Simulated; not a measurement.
A first try at a band structure of CdPd, space group P4/mmm, using the DFT code, driven from Python.

`cdpd.extxyz`
```text
2
Lattice="3.0276 0.0 0.0 0.0 3.0276 0.0 0.0 0.0 3.631" Properties=species:S:1:pos:R:3 pbc="T T T"
Cd    0.00000000    0.00000000    0.00000000
Pd    1.51380000    1.51380000    1.81550000
```

Script `bands_cdpd.py`:
```python
# -*- coding: utf-8 -*-
"""Bands of CdPd along a path through the zone."""

from pathlib import Path
import warnings

import dft as az
import matplotlib.pyplot as plt
import numpy as np

warnings.simplefilter("ignore", az.DeckWarning)

cell = az.Crystal.from_extxyz("cdpd.extxyz")

# high-symmetry points in fractions of the reciprocal vectors
path = [
    ("G", (0.0, 0.0, 0.0)),
    ("X", (0.0, 0.5, 0.0)),
    ("M", (0.5, 0.5, 0.0)),
    ("G", (0.0, 0.0, 0.0)),
]
base = (
    cell.calculation()
    .functional("PBE")
    .basis(31 * az.Ry)
    .kpoints(1, 1, 1)
    .occupations("cold")
    .scf(max_iterations=70)
    .band_structure([point for _, point in path], intervals=6)
    .density()
    .potential()
    .electron_localization_function()
    .output_files(volumetric_format="npy")
)
out = base.run(threads=1, backend="cpu")
r = out.report

print(f"free energy      {r['free_energy_ev']:.5f} eV")
print(f"per atom         {r['free_energy_ev'] / len(out.lattice.sites):.5f} eV")
print(f"SCF iterations   {r['n_iterations']}  (converged: {r['converged']})")

folder = Path(out.write_results("fields"))
for name in sorted(p.name for p in folder.glob("*.npy")):
    field = np.load(folder / name)
    print(f"{name:16s} {str(field.shape):16s} min {field.min():10.4f}  mean {field.mean():10.4f}  max {field.max():10.4f}")

bands = out.band_structure()
fermi = bands.fermi_energy_ev
reciprocal = 2 * np.pi * np.linalg.inv(out.lattice.cell_ang).T
steps = np.linalg.norm(np.diff(bands.kpoints_frac @ reciprocal, axis=0), axis=1)
distance = np.concatenate([[0], np.cumsum(steps)])
fig, ax = plt.subplots(figsize=(5, 4))
for channel, colour in zip(bands.channels, ("C0", "C3")):
    ax.plot(distance, channel.eigenvalues_ev - fermi, colour, lw=1)
ax.set_xticks(distance[::6], [label for label, _ in path])
ax.set(ylim=(-6, 6), ylabel="E - E_F (eV)", xlim=(0, distance[-1]))
ax.grid(axis="x")
fig.savefig("bands.png", dpi=100)
first = bands.channels[0].eigenvalues_ev - fermi
near = np.argsort(np.abs(first.mean(axis=0)))[:4]
for band in sorted(near):
    print(f"band {band + 1}: {first[:, band].min():.3f} to {first[:, band].max():.3f} eV")
```

`python bands_cdpd.py` gives:
```text
free energy      -15232.27752 eV
per atom         -7616.13876 eV
SCF iterations   8  (converged: True)
elf.npy          (24, 24, 25)     min     0.0620  mean     0.2655  max     0.9989
rho.npy          (24, 24, 25)     min     0.1110  mean     1.1417  max    26.6656
v_es.npy         (24, 24, 25)     min   -67.2567  mean    11.3741  max    21.8573
v_tot.npy        (24, 24, 25)     min   -94.0218  mean    -0.6233  max    12.7892
band 17: -3.855 to -1.795 eV
band 18: -2.472 to -1.795 eV
band 19: -2.341 to -1.164 eV
band 20: -0.464 to 3.439 eV
```

No error stopped it. What is wrong with the input all the same?

The fault: a single k-point is too coarse for this small cell. The cap on steps that the faulty run carried goes too. The correction:

```diff
--- before
+++ after
@@ -25,5 +25,4 @@
     .basis(31 * az.Ry)
-    .kpoints(1, 1, 1)
+    .kpoints(7, 7, 6)
     .occupations("cold")
-    .scf(max_iterations=70)
     .band_structure([point for _, point in path], intervals=6)
```

The mended script runs so:

```console
$ python bands_cdpd.py
free energy      -15228.09723 eV
per atom         -7614.04862 eV
SCF iterations   6  (converged: True)
elf.npy          (24, 24, 25)     min     0.1615  mean     0.2551  max     0.9209
rho.npy          (24, 24, 25)     min     0.1153  mean     1.1417  max    26.5563
v_es.npy         (24, 24, 25)     min   -71.3621  mean    11.3741  max    21.3127
v_tot.npy        (24, 24, 25)     min   -98.2710  mean    -0.8379  max    13.1064
band 17: -3.633 to -1.961 eV
band 18: -2.715 to -1.098 eV
band 19: -2.245 to -0.225 eV
band 20: -0.225 to 5.042 eV
```

What to keep in mind:
- Absolute energies stand on the zero of these potentials, so only differences at equal settings mean something.
- Spin is left out of this run.
- The computed bands are complete only to about 5.8 eV above the Fermi level.
- For a metal this k-point mesh is coarse: on a finer one energies can move by several to tens of meV an atom and pressures by half a GPa or more, differences at one mesh by less.
- Densities and potentials on the grid are those of the valence electrons, and inside the cores they hang on the potentials used.
- The structure is a deposited one; some such entries were measured under pressure or heat, so a shift against it needn't be the functional's error alone.
- Gaps and levels are Kohn-Sham values on a finite set of k-points, without spin-orbit coupling.

(A comment or docstring line of the script was reworded after the run, the code is as it ran; lines on the test bed's own set-up are left out of the output.)

Time and hardware: 4 timed runs behind this (inputs of 2 atoms) took 0.72 to 3.5 s of wall time each, on one thread (processor not recorded). The program was a development build.
